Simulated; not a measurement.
Geometry optimisation, DFT PBE, scalar-relativistic, plane waves, PAW.

Input:

```yaml
crystal:
  lattice:
    - [-3.144, -5.445568, 0.0]
    - [4.716, -2.722784, 0.0]
    - [0.0, 0.0, 5.046]
  atoms:
    - { symbol: Al, position: [0.5, 0.6666667, 0.0] }
    - { symbol: Al, position: [0.5, 0.3333333, 0.5] }
    - { symbol: "N", position: [0.5, 0.6666667, 0.381] }
    - { symbol: "N", position: [0.5, 0.3333333, 0.881] }
    - { symbol: Al, position: [0.25, 0.1666667, 0.0] }
    - { symbol: Al, position: [0.25, 0.8333333, 0.5] }
    - { symbol: "N", position: [0.25, 0.1666667, 0.381] }
    - { symbol: "N", position: [0.25, 0.8333333, 0.881] }
    - { symbol: Al, position: [0.0, 0.6666667, 0.0] }
    - { symbol: Al, position: [0.0, 0.3333333, 0.5] }
    - { symbol: "N", position: [0.0, 0.6666667, 0.381] }
    - { symbol: "N", position: [0.0, 0.3333333, 0.881] }
    - { symbol: Al, position: [0.75, 0.1666667, 0.0] }
    - { symbol: Al, position: [0.75, 0.8333333, 0.5] }
    - { symbol: "N", position: [0.75, 0.1666667, 0.381] }
    - { symbol: "N", position: [0.75, 0.8333333, 0.881] }
    - { symbol: B, position: [0.0017843, 0.0013629, 0.6934745] }
basis:
  ecutwfc: 420.0
kpoints:
  mp_grid: { grid: [3, 3, 3] }
hamiltonian:
  xc: pbe
  pseudopotentials: { kind: paw, paw: { folder: soft_1 } }
scf:
  occupations: { method: fermi_dirac, width: 0.1 }
  lower_state_search: "off"
relax:
  f_tol: 0.08
  max_steps: 25
  adjacent_minimum: "off"
```

Run as:

```bash
$ dft run input.yaml --threads 1 --pin off --max-ram 3072MiB --backend cpu --events-out ev --progress --plain --runs-dir out
```

Task: Where does it end, and by what steps?

Result: It converged. Limits of this set-up: coarse k mesh, odd electron count without spin. After 8 steps the energy has fallen by 2.371 eV; B17 moved furthest, 0.50 Å. Joined: N8–B17 (2.04 → 1.61 Å), N12–B17 (2.04 → 1.65 Å).

| step | energy less start (eV) | largest force component (eV/Å) | accepted |
| --- | --- | --- | --- |
| 0 | 0.0000 | 3.056 | yes |
| 1 | -0.7961 | 2.958 | yes |
| 2 | -1.5459 | 1.493 | yes |
| 3 | -1.8216 | 0.703 | yes |
| 4 | -2.1969 | 0.968 | yes |
| 5 | -1.9700 | 2.548 | no |
| 6 | -2.3615 | 0.239 | yes |
| 7 | -2.3679 | 0.130 | yes |
| 8 | -2.3708 | 0.049 | yes |

```xyz
17
Lattice="-3.1440 -5.4456 0.0000 4.7160 -2.7228 0.0000 0.0000 0.0000 5.0460" Properties=species:S:1:pos:R:3
Al 1.616 -4.395 0.047
Al 0.044 -3.714 2.481
N 1.653 -4.528 1.932
N -0.027 -3.704 4.375
Al -0.012 -2.048 0.074
Al 3.235 -3.568 2.429
N -0.011 -1.949 1.866
N 3.312 -3.566 4.448
Al 3.156 -1.646 0.001
Al 1.450 -0.864 2.403
N 3.065 -1.732 1.858
N 1.420 -0.950 4.413
Al -1.657 -4.451 -0.026
Al 1.585 -6.465 2.560
N -1.526 -4.516 1.824
N 1.559 -6.099 4.457
B 0.003 -0.274 3.921
```

Whether the end is a true minimum wasn't checked by a vibrational analysis.

Run time: 2 min on 1 thread of Arm Neoverse V1, on a shared host, peak memory 0.39 GiB.
